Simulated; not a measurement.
# GaSb: a test of stability by relaxation, part 3 of 3

Aim: for GaSb, break the symmetry and see whether a relaxation comes back and disturb the structure and relax it again.

DFT PBE, scalar-relativistic, plane waves, PAW. The steps go on from the part before.

## Step 11: Relaxing from there

Input file input.yaml:

```yaml
crystal:
  lattice:
    - [4.3798021281, 0.0, 0.0]
    - [-2.189901064, 3.7930199065, 0.0]
    - [0.0, 0.0, 7.2162039217]
  atoms:
    - { symbol: Ga, position: [0.6465543813, 0.3304592016, 0.4897572535] }
    - { symbol: Ga, position: [0.3132210479, 0.6637925349, -0.0102427465] }
    - { symbol: Sb, position: [0.7270035229, 0.3419557286, 0.9063358511] }
    - { symbol: Sb, position: [0.3132210479, 0.6637925349, 0.3639496419] }
basis:
  ecutwfc: 420
kpoints:
  mp_grid: { grid: [12, 12, 6] }
hamiltonian:
  xc: pbe
scf:
  occupations: { method: gaussian, width: 0.15 }
output:
  forces: true
  stress: true
  eigenvalues: true
  write_density: true
  write_potential: true
  elf: true
  volumetric_format: npy
relax:
  adjacent_minimum: "off"
  f_tol: 0.01
  max_steps: 80
```

Started as:

```sh
$ dft run input.yaml --threads 2 --pin off --max-ram 5120MiB --backend cpu --events-out ev --progress --plain --runs-dir out
```

The log of the run:

```text
Warning: output.stress: scf.convergence.dr2_threshold = 1e-7 eV (the SCF's general default) is looser than the 4e-10 eV advised for a printed stress (1e-10 eV for each atom of the cell: 4). What an SCF threshold leaves in a stress goes as its square root, and in the free energy as the threshold itself, and one threshold admits the most on a small cell: of the crystals measured, under no hybrid functional and no lock of the moments, on runs that ended without the residual-converged pass, on stresses that held no estimate of that error, the worst erred by over 100 MPa in a component at 1e-7 eV an atom and by under 5 at 1e-10. Every solve of this run answers to scf.convergence.dr2_threshold, and the tensor of one is reported: a single SCF on the reported geometry and on this run's grids (its basis.xc_grid and basis.ecutrho_ratio typed), with scf.convergence.dr2_threshold at 4e-10 eV or tighter, prints it and tightens no other solve. Else set scf.convergence.dr2_threshold to 4e-10 eV or tighter. The threshold is an SCF's pass mark: one that does not reach it within its budget of iterations ends unconverged, or closes short of it on a stop that the run arms, and scf.convergence.dr2_threshold's page says what that costs each kind of run
Warning: RAYON_NUM_THREADS=2 ignored (pool sized by the plan → 2); use --threads N
Engine: dft, x86_64-unknown-linux-gnu
Pseudopotentials: kind: paw
Pseudopotential: Ga, paw, valence charge 13, recommended cutoff 420 eV (normal), Ga.paw
Pseudopotential: Sb, paw, valence charge 15, recommended cutoff 420 eV (normal), Sb.paw
Functional definition: PBE
  parameter kappa = 0.804
  parameter beta = 0.06672455060314922
  exchange = pbe_x(kappa = kappa, mu = beta*pi^2/3)
  correlation = pbe_c(beta = beta)
Crystal: 4 atoms, lattice volume = 119.880 Å³
Basis set: ecut = 420 eV, 2335 PW (Γ), exchange–correlation on 60×60×100 points (8 copies of the dense FFT grid, shifted against one another)
Bands: 34, of which v1, the nominal top of the filled ones, is band 28 counted from 1 (27 counted from 0)
Symmetry: 1 space group operations
Space group: P1 (ITA 1), of the structure as read, at distance tolerance 4.9e-5 Å
k-points: 436 of 864 (time reversal used)
Non-local potential: Ga, projectors of the file, l = 0: 2, l = 1: 2, l = 2: 3, l = 3: 1
Non-local potential: Sb, projectors of the file, l = 0: 2, l = 1: 2, l = 2: 2, l = 3: 2
PAW form: soft (Blöchl's): semilocal exchange-correlation on the pseudo side does not see the compensation charge
PAW one-centre angular grid: Ga, 590 points (default); XC on 64 Gauss nodes
PAW one-centre angular grid: Sb, 590 points (default); XC on 64 Gauss nodes
Initial density: superposition of atomic densities (neutral atoms: chi_scale 0, normalization atom), corrected by the library's trained network
Initial wavefunctions: pseudopotential atomic-orbital guess
Functional: x = pbe(κ = 0.804, μ = 0.2195149727645171), c = pbe(β = 0.06672455060314922)
SCF iter   1: F=—  HF=-20534.697328 eV  |F-HF|=—  |Δ(HF+E_count)|=         —  Δρ=1.12e-3  dr2=4.32e-3  ethr=1.77e-3  ⟨swp⟩=6.2  Hψ=60293  notcnv=0
preconditioner: auto → Kerker (q_TF=auto, 2.403 Å⁻¹)  [metal: Δε(μ)=0.020 eV  Ē_g=13.697 eV  σ=0.150 eV  W_gap=0.07  n_scr=22 (ndim 8)  ℏωp=20.3 eV  f_vac=0.096  D(μ)=0.21/eV (n_scr^D=0)]
SCF iter   2: F=—  HF=-20534.697114 eV  |F-HF|=—  |Δ(HF+E_count)|=   2.14e-4  Δρ=7.61e-4  dr2=2.53e-3  ethr=7.71e-6  ⟨swp⟩=2.0  Hψ=24979  notcnv=0
SCF iter   3: F=—  HF=-20534.696972 eV  |F-HF|=—  |Δ(HF+E_count)|=   1.41e-4  Δρ=2.78e-4  dr2=3.63e-4  ethr=4.52e-6  ⟨swp⟩=2.0  Hψ=17620  notcnv=0
SCF iter   4: F=—  HF=-20534.696947 eV  |F-HF|=—  |Δ(HF+E_count)|=   2.51e-5  Δρ=1.96e-4  dr2=1.43e-4  ethr=6.48e-7  ⟨swp⟩=2.3  Hψ=18437  notcnv=0
SCF iter   5: F=—  HF=-20534.696948 eV  |F-HF|=—  |Δ(HF+E_count)|=   5.88e-7  Δρ=1.19e-4  dr2=3.95e-5  ethr=2.55e-7  ⟨swp⟩=2.0  Hψ=22111  notcnv=0
SCF iter   6: F=—  HF=-20534.696936 eV  |F-HF|=—  |Δ(HF+E_count)|=   1.20e-5  Δρ=5.30e-5  dr2=8.33e-6  ethr=7.06e-8  ⟨swp⟩=2.0  Hψ=22120  notcnv=0
SCF iter   7: F=-20534.696937 eV  HF=-20534.696936 eV  |F-HF|=6.90e-7  |Δ(HF+E_count)|=   1.80e-7  Δρ=2.37e-5  dr2=1.62e-6  ethr=4.46e-9  ⟨swp⟩=14.5  Hψ=138572  notcnv=0
SCF 1 converged in 7 iterations: F = -20534.696937 eV  dr2 = 1.62e-6
relax step   1: F+E_penalty+E_count = -20534.69693659 eV  Δ(F+E_penalty+E_count) = +0.000e0 eV  max|allowed force component| = 3.839e0 eV/Å  Δτ_max = 0.0000 Å  (7 SCF iters, dr2 threshold 2.50e-6 eV, accepted)
Initial density: handed on by an earlier stage of this run
Initial wavefunctions: those handed on with the density
iter 1 solved again at ethr=6.60e-5 eV; its pass at ethr=3.10e-3 eV (dr2=3.69e-2 eV) is discarded
SCF iter   1: F=—  HF=-20535.531806 eV  |F-HF|=—  |Δ(HF+E_count)|=         —  Δρ=8.21e-3  dr2=3.73e-2  ethr=6.60e-5  ⟨swp⟩=1.1  Hψ=65748  notcnv=0  defer=470
preconditioner: auto → Kerker (q_TF=auto, 2.403 Å⁻¹)  [metal: Δε(μ)=0.141 eV  Ē_g=13.709 eV  σ=0.150 eV  W_gap=0.41  n_scr=22 (ndim 8)  ℏωp=20.3 eV  f_vac=0.088  D(μ)=0.10/eV (n_scr^D=0)]
SCF iter   2: F=—  HF=-20535.527698 eV  |F-HF|=—  |Δ(HF+E_count)|=   4.11e-3  Δρ=4.42e-3  dr2=1.29e-2  ethr=6.60e-5  ⟨swp⟩=1.0  Hψ=14258  notcnv=0  defer=470
SCF iter   3: F=—  HF=-20535.527319 eV  |F-HF|=—  |Δ(HF+E_count)|=   3.79e-4  Δρ=8.47e-4  dr2=1.10e-3  ethr=2.31e-5  ⟨swp⟩=2.1  Hψ=21258  notcnv=0  defer=470
SCF iter   4: F=—  HF=-20535.527042 eV  |F-HF|=—  |Δ(HF+E_count)|=   2.77e-4  Δρ=4.98e-4  dr2=4.28e-4  ethr=1.96e-6  ⟨swp⟩=2.0  Hψ=21804  notcnv=0  defer=470
SCF iter   5: F=—  HF=-20535.527098 eV  |F-HF|=—  |Δ(HF+E_count)|=   5.60e-5  Δρ=1.73e-4  dr2=1.19e-4  ethr=7.64e-7  ⟨swp⟩=2.0  Hψ=20902  notcnv=0  defer=470
SCF iter   6: F=-20535.527146 eV  HF=-20535.527143 eV  |F-HF|=3.10e-6  |Δ(HF+E_count)|=   4.44e-5  Δρ=7.13e-5  dr2=2.71e-5  ethr=1.79e-7  ⟨swp⟩=14.5  Hψ=127795  notcnv=0
SCF 2 converged in 6 iterations: F = -20535.527146 eV  dr2 = 2.71e-5
relax step   2: F+E_penalty+E_count = -20535.52714591 eV  Δ(F+E_penalty+E_count) = -8.302e-1 eV  max|allowed force component| = 9.384e-1 eV/Å  Δτ_max = 0.1943 Å  (6 SCF iters, dr2 threshold 1.00e-4 eV, accepted)
SCF iter   1: F=—  HF=-20535.631521 eV  |F-HF|=—  |Δ(HF+E_count)|=         —  Δρ=5.49e-3  dr2=2.28e-2  ethr=3.42e-4  ⟨swp⟩=4.0  Hψ=44308  notcnv=0  defer=559
preconditioner: auto → Kerker (q_TF=auto, 2.403 Å⁻¹)  [metal: Δε(μ)=0.067 eV  Ē_g=13.664 eV  σ=0.150 eV  W_gap=0.25  n_scr=22 (ndim 8)  ℏωp=20.3 eV  f_vac=0.089  D(μ)=0.08/eV (n_scr^D=0)]
SCF iter   2: F=—  HF=-20535.630112 eV  |F-HF|=—  |Δ(HF+E_count)|=   1.41e-3  Δρ=3.19e-3  dr2=1.10e-2  ethr=4.07e-5  ⟨swp⟩=1.0  Hψ=18321  notcnv=0  defer=554
SCF iter   3: F=—  HF=-20535.628930 eV  |F-HF|=—  |Δ(HF+E_count)|=   1.18e-3  Δρ=5.70e-4  dr2=1.74e-3  ethr=1.97e-5  ⟨swp⟩=2.3  Hψ=19425  notcnv=0  defer=554
SCF iter   4: F=—  HF=-20535.628770 eV  |F-HF|=—  |Δ(HF+E_count)|=   1.59e-4  Δρ=3.73e-4  dr2=6.65e-4  ethr=3.11e-6  ⟨swp⟩=2.0  Hψ=21658  notcnv=0  defer=554
SCF iter   5: F=—  HF=-20535.628661 eV  |F-HF|=—  |Δ(HF+E_count)|=   1.10e-4  Δρ=2.45e-4  dr2=2.76e-4  ethr=1.19e-6  ⟨swp⟩=2.0  Hψ=22088  notcnv=0  defer=555
SCF iter   6: F=—  HF=-20535.628600 eV  |F-HF|=—  |Δ(HF+E_count)|=   6.07e-5  Δρ=1.16e-4  dr2=4.01e-5  ethr=9.83e-8  ⟨swp⟩=15.7  Hψ=135499  notcnv=0
SCF iter   7: F=-20535.628607 eV  HF=-20535.628605 eV  |F-HF|=1.88e-6  |Δ(HF+E_count)|=   4.87e-6  Δρ=3.95e-5  dr2=3.76e-6  ethr=7.17e-8  ⟨swp⟩=12.4  Hψ=135422  notcnv=0
SCF 3 converged in 7 iterations: F = -20535.628607 eV  dr2 = 3.76e-6
relax step   3: F+E_penalty+E_count = -20535.62860673 eV  Δ(F+E_penalty+E_count) = -1.015e-1 eV  max|allowed force component| = 2.201e-2 eV/Å  Δτ_max = 0.1367 Å  (7 SCF iters, dr2 threshold 5.50e-5 eV, accepted)
iter 1 solved again at ethr=6.72e-9 eV; its pass at ethr=3.10e-3 eV (dr2=3.76e-6 eV) is discarded
SCF iter   1: F=—  HF=-20535.628610 eV  |F-HF|=—  |Δ(HF+E_count)|=         —  Δρ=3.95e-5  dr2=3.76e-6  ethr=6.72e-9  ⟨swp⟩=1.0  Hψ=40112  notcnv=0
preconditioner: auto → Kerker (q_TF=auto, 2.403 Å⁻¹)  [metal: Δε(μ)=0.064 eV  Ē_g=13.654 eV  σ=0.150 eV  W_gap=0.24  n_scr=22 (ndim 8)  ℏωp=20.3 eV  f_vac=0.090  D(μ)=0.08/eV (n_scr^D=0)]
SCF iter   2: F=—  HF=-20535.628606 eV  |F-HF|=—  |Δ(HF+E_count)|=   4.02e-6  Δρ=2.88e-5  dr2=2.41e-6  ethr=6.72e-9  ⟨swp⟩=1.1  Hψ=14315  notcnv=0
SCF iter   3: F=—  HF=-20535.628608 eV  |F-HF|=—  |Δ(HF+E_count)|=   1.76e-6  Δρ=1.33e-5  dr2=6.28e-7  ethr=4.31e-9  ⟨swp⟩=2.0  Hψ=19070  notcnv=0
SCF iter   4: F=—  HF=-20535.628608 eV  |F-HF|=—  |Δ(HF+E_count)|=   1.70e-7  Δρ=6.68e-6  dr2=2.24e-7  ethr=1.12e-9  ⟨swp⟩=2.0  Hψ=22112  notcnv=0
SCF iter   5: F=-20535.628608 eV  HF=-20535.628608 eV  |F-HF|=5.57e-8  |Δ(HF+E_count)|=   1.19e-9  Δρ=3.44e-6  dr2=8.12e-8  ethr=1.79e-10  ⟨swp⟩=10.7  Hψ=97083  notcnv=0
SCF 4 converged in 5 iterations: F = -20535.628608 eV  dr2 = 8.12e-8
relax step   4: F+E_penalty+E_count = -20535.62860779 eV  Δ(F+E_penalty+E_count) = -1.061e-6 eV  max|allowed force component| = 2.214e-2 eV/Å  Δτ_max = 0.0000 Å  (5 SCF iters, accepted)
SCF iter   1: F=—  HF=-20535.628776 eV  |F-HF|=—  |Δ(HF+E_count)|=         —  Δρ=6.94e-4  dr2=2.03e-4  ethr=4.43e-6  ⟨swp⟩=3.1  Hψ=36037  notcnv=0  defer=561
preconditioner: auto → Kerker (q_TF=auto, 2.403 Å⁻¹)  [metal: Δε(μ)=0.065 eV  Ē_g=13.655 eV  σ=0.150 eV  W_gap=0.24  n_scr=22 (ndim 8)  ℏωp=20.3 eV  f_vac=0.090  D(μ)=0.08/eV (n_scr^D=0)]
SCF iter   2: F=—  HF=-20535.628767 eV  |F-HF|=—  |Δ(HF+E_count)|=   9.47e-6  Δρ=3.82e-4  dr2=7.34e-5  ethr=3.63e-7  ⟨swp⟩=1.0  Hψ=18312  notcnv=0  defer=561
SCF iter   3: F=—  HF=-20535.628764 eV  |F-HF|=—  |Δ(HF+E_count)|=   2.65e-6  Δρ=4.67e-5  dr2=2.31e-6  ethr=1.31e-7  ⟨swp⟩=2.6  Hψ=21845  notcnv=0  defer=561
SCF iter   4: F=—  HF=-20535.628765 eV  |F-HF|=—  |Δ(HF+E_count)|=   1.74e-7  Δρ=1.10e-5  dr2=2.38e-7  ethr=4.13e-9  ⟨swp⟩=2.0  Hψ=21997  notcnv=0  defer=561
SCF iter   5: F=—  HF=-20535.628765 eV  |F-HF|=—  |Δ(HF+E_count)|=   3.19e-8  Δρ=7.66e-6  dr2=1.29e-7  ethr=1.79e-10  ⟨swp⟩=14.3  Hψ=105287  notcnv=0
SCF iter   6: F=-20535.628765 eV  HF=-20535.628765 eV  |F-HF|=1.26e-8  |Δ(HF+E_count)|=   2.56e-8  Δρ=2.63e-6  dr2=3.23e-8  ethr=1.79e-10  ⟨swp⟩=9.0  Hψ=93561  notcnv=0
SCF 5 converged in 6 iterations: F = -20535.628765 eV  dr2 = 3.23e-8
relax step   5: F+E_penalty+E_count = -20535.62876454 eV  Δ(F+E_penalty+E_count) = -1.567e-4 eV  max|allowed force component| = 1.107e-3 eV/Å  Δτ_max = 0.0095 Å  (6 SCF iters, accepted)
SCF converged after 6 iterations
Free energy (F): -20535.628765 eV
Harris-Foulkes:  -20535.628765 eV  (|F-HF|=1.26e-8)
Internal energy: -20535.627882 eV  (E = F + TS)
E sigma→0 (E₀):  -20535.628323 eV
Entropy (-TS):   -0.000882 eV (-0.221 meV/atom)
Fermi energy:    7.256347 eV
--- Per-component energies (eV) ---
  E_band       = -549.378922
  E_kinetic    = 644.036238
  E_local      = -7963.170807  (includes V_loc(G=0)·N_el)
  E_nonlocal   = 1574.138527
  E_hartree    = 3658.021754
  E_xc         = -413.665249
  E_vxc        = -306.589974  (∫ρ·V_xc dr)
  E_paw        = -13129.598587  (= ΣΔE_a)
  E_vpaw       = -1813.836122  (= ΣTr[D̂ρ^β])
  E_aug_tail   = -0.000243  (compensation charges beyond the density's cutoff)
  E_ewald      = -4905.389516
  E_smearing   = -0.000882  (= −TS)
  E_closure    = -0.000000  (closes the sum)
  Σ components = -20535.628765   (vs F -20535.628765, Δ=0.00e0)
--- Forces (eV/Å), atoms counted from 1 ---
  atom   1  Ga     0.00068689     0.00015678    -0.00012952
  atom   2  Ga    -0.00110762    -0.00021581    -0.00043459
  atom   3  Sb    -0.00056348    -0.00020529    -0.00016605
  atom   4  Sb     0.00098014     0.00026395     0.00072350
  max |Σ_I F_I| component: 6.65e-6 eV/Å
--- Stress (GPa, compression-positive) ---
       -0.013289       0.001713      -0.000314
        0.001713      -0.014315      -0.000044
       -0.000314      -0.000044       0.021727
  P = ⅓ Tr σ = -0.0020 GPa (-0.020 kbar)
--- Band table (eV; the first three rows and the last of 436) ---
  k-point 0: bands = ["-21.5674", "-21.5668", "-21.5650", "-21.5650", "-21.5640", "-21.5640", "-21.5508", "-21.5507", "-21.5489", "-21.5488", "-7.8233", "-7.8003", "-7.7993", "-7.7993", "-7.7921", "-7.7921", "-7.7600", "-7.7599", "-7.7566", "-7.7565", "-4.0500", "-2.5542", "0.9877", "6.0262", "6.0265", "6.8858", "7.0788", "7.2181", "7.2199", "7.2843", "9.7794", "9.7817", "10.1201", "11.5443"]
  k-point 1: bands = ["-21.5673", "-21.5669", "-21.5650", "-21.5649", "-21.5641", "-21.5641", "-21.5506", "-21.5506", "-21.5490", "-21.5490", "-7.8218", "-7.8018", "-7.7989", "-7.7989", "-7.7927", "-7.7926", "-7.7597", "-7.7596", "-7.7568", "-7.7567", "-3.9830", "-2.7207", "1.2943", "5.6781", "6.0858", "6.0860", "7.1030", "7.1045", "7.3593", "8.0237", "9.8984", "9.9003", "10.1528", "11.3900"]
  k-point 2: bands = ["-21.5672", "-21.5670", "-21.5648", "-21.5648", "-21.5643", "-21.5643", "-21.5503", "-21.5503", "-21.5494", "-21.5493", "-7.8176", "-7.8061", "-7.7978", "-7.7977", "-7.7942", "-7.7941", "-7.7589", "-7.7589", "-7.7572", "-7.7572", "-3.7861", "-3.0887", "2.0781", "4.3694", "6.2580", "6.2580", "6.8302", "6.8310", "7.5783", "8.2287", "10.1998", "10.2008", "10.8518", "11.0243"]
  k-point 435: bands = ["-21.5673", "-21.5672", "-21.5633", "-21.5633", "-21.5624", "-21.5623", "-21.5503", "-21.5502", "-21.5481", "-21.5480", "-7.8314", "-7.8313", "-7.7862", "-7.7862", "-7.7851", "-7.7851", "-7.7623", "-7.7623", "-7.7565", "-7.7565", "-2.2025", "-2.2023", "0.8287", "0.8288", "5.1590", "5.1592", "5.2808", "5.2809", "7.9445", "7.9448", "9.5416", "9.5418", "12.8503", "12.8506"]
--- Relaxed structure (5 steps of the walk, 5 accepted, 0 SCFs on fresh bases) ---
  F+E_penalty+E_count = -20535.62876454 eV   max|allowed force component| = 1.107e-3 eV/Å
  atoms:
    - { symbol: Ga, position: [0.6662472022124093, 0.333227355196852, 0.5003602749562633] }
    - { symbol: Ga, position: [0.33375991250049525, 0.6667737151616536, 0.0003610695000907606] }
    - { symbol: Sb, position: [0.6670605414062145, 0.33343419938753627, 0.8745461399873594] }
    - { symbol: Sb, position: [0.33293234388088117, 0.6665647302539583, 0.3745325155562865] }
```

Wall time 3.9 min (2 threads of Intel Xeon 6975P-C (Granite Rapids), shared host); peak memory 1.5 GiB.

Step by step:

```
step  E - E(step 1) (eV/cell)  largest force component (eV/Å)
   1                   0.0000                          3.8392
   2                  -0.8302                          0.9384
   3                  -0.9317                          0.0220
   4                  -0.9317                          0.0221
   5                  -0.9318                          0.0011
```

Step 1 is the start.

Density in a lattice plane of the grid's cell (edges 4.38 and 7.22 Å, at 0.333 of the third edge), which holds Ga and Sb.

Ten even steps from '0' (0.02 e/Å³) to '9' (36.70 e/Å³):
```
00000000010000
00000000143100
00000000143100
00000000011000
00000000000000
00000000000000
00000000000000
00000000000000
00000000132000
00000000297100
00000000032000
00000000000000
00000000000000
00000000000000
00000000000000
00000000000000
00000000000000
00000000000000
00000000000000
00000000000000
```
Columns run along the first of these edges and rows up along the second, over one cell in 14 and 20 even steps from the bottom left corner. Atoms in the plane (fractional): Ga at (0.67, 0.50), Sb at (0.67, 0.87).

ELF in the same plane.

Values, 12 rows by 8 columns:
```
0.62 0.34 0.42 0.60 0.30 0.01 0.06 0.39
0.52 0.20 0.29 0.52 0.30 0.02 0.06 0.37
0.31 0.06 0.10 0.43 0.47 0.38 0.40 0.51
0.14 0.03 0.04 0.24 0.55 0.61 0.61 0.47
0.25 0.16 0.18 0.30 0.27 0.18 0.22 0.28
0.51 0.47 0.49 0.46 0.23 0.11 0.05 0.29
0.62 0.51 0.54 0.59 0.30 0.18 0.22 0.38
0.52 0.48 0.49 0.49 0.36 0.27 0.28 0.41
0.31 0.43 0.40 0.24 0.10 0.07 0.07 0.13
0.14 0.26 0.23 0.10 0.04 0.04 0.04 0.05
0.25 0.25 0.25 0.27 0.35 0.40 0.39 0.31
0.51 0.31 0.35 0.58 0.47 0.37 0.38 0.56
```
Columns run along the first of these edges and rows up along the second, over one cell in 8 and 12 even steps from the bottom left corner. Atoms in the plane (fractional): Ga at (0.67, 0.50), Sb at (0.67, 0.87).

Both are smooth fields of the valence electrons: close to the nuclei they are not physical.

Maxima of ELF outside the ion cores: 0.72 on the Sb–Ga line, 1.3 Å from Sb.

## Step 12: Changed: ecutrho_ratio 4, lower_state_search full

Input file input.yaml:

```yaml
crystal:
  lattice:
    - [4.3798021281, 0.0, 0.0]
    - [-2.189901064, 3.7930199065, 0.0]
    - [0.0, 0.0, 7.2162039217]
  atoms:
    - { symbol: Ga, position: [0.6662472022, 0.3332273552, 0.500360275] }
    - { symbol: Ga, position: [0.3337599125, 0.6667737152, 0.0003610695] }
    - { symbol: Sb, position: [0.6670605414, 0.3334341994, 0.87454614] }
    - { symbol: Sb, position: [0.3329323439, 0.6665647303, 0.3745325156] }
basis:
  ecutwfc: 420
  ecutrho_ratio: 4
kpoints:
  mp_grid: { grid: [12, 12, 6] }
hamiltonian:
  xc: pbe
scf:
  occupations: { method: gaussian, width: 0.15 }
  lower_state_search: full
output:
  forces: true
  eigenvalues: true
  stress: true
```

Started as:

```sh
$ dft run input.yaml --threads 2 --pin off --max-ram 5120MiB --backend cpu --events-out ev --progress --plain --runs-dir out
```

The log of the run, cut to the lines that bear on the results:

```text
Warning: the atoms were moved onto the symmetric positions of the space group found under crystal.symmetry.tolerance 1.0e-5 (fractional; no operation is sought that the atoms, as they stand in a round, miss by more than twice it, and no atom is moved by as much as it), and the run uses [...]
Warning: RAYON_NUM_THREADS=2 ignored (pool sized by the plan → 2); use --threads N
[...]
Free energy (F): -20535.628765 eV
[...]
E sigma→0 (E₀):  -20535.628323 eV
Entropy (-TS):   -0.000882 eV (-0.221 meV/atom)
Fermi energy:    7.256403 eV
[...]
--- Forces (eV/Å), atoms counted from 1 ---
  atom   1  Ga     0.00089262     0.00018543    -0.00027694
  atom   2  Ga    -0.00089262    -0.00018543    -0.00027694
  atom   3  Sb    -0.00077457    -0.00023527     0.00027907
  atom   4  Sb     0.00077457     0.00023527     0.00027907
[...]
--- Stress (GPa, compression-positive) ---
       -0.013308       0.001764       0.000000
        0.001764      -0.014354      -0.000000
        0.000000      -0.000000       0.021524
  P = ⅓ Tr σ = -0.0020 GPa (-0.020 kbar)
--- Band table (eV; the first three rows and the last of 296) ---
[...]
```

Wall time 3.7 min (2 threads of Intel Xeon 6975P-C (Granite Rapids), shared host); peak memory 1.9 GiB.

```csv
run,ending,energy change,pressure (GPa),gap (eV),force (eV/Å),cycles,time
step 11,converged,0,0.0,0.00,0.00,-,3.9 min
variant,converged,0.0 meV/atom,0.0,0.00,0.00,8,3.7 min
```

The changed input (search for lower states) leaves the energy the same to the digits printed.

## Step 13: Results

This closing draws on all 3 parts.

| quantity | value |
| --- | --- |
| cost of the disturbance (test of stability by relaxation, step 9) | 233.0 meV/atom |
| end of the relaxation, from the reference (test of stability by relaxation, step 9) | +0.0 meV/atom |
| final space group (test of stability by relaxation, step 9) | P6_3mc (tolerance 0.05 Å; reference P6_3mc) |
| step 3, run with dr2_threshold 1.0e-11 (against step 2) | 0.0 meV/atom |
| step 6, run with ecutwfc 25.7 Ry (against step 5) | +5.0 meV/atom |
| step 8, run with lower_state_search standard (against step 7) | 0.0 meV/atom |
| step 12, run with ecutrho_ratio 4, lower_state_search full (against step 11) | 0.0 meV/atom |

Test of stability by relaxation, step 9: the relaxation returns to the undisturbed structure, within 1.5 meV/atom: a sign of a true local minimum against this disturbance. The runs treat Sb without spin-orbit coupling.
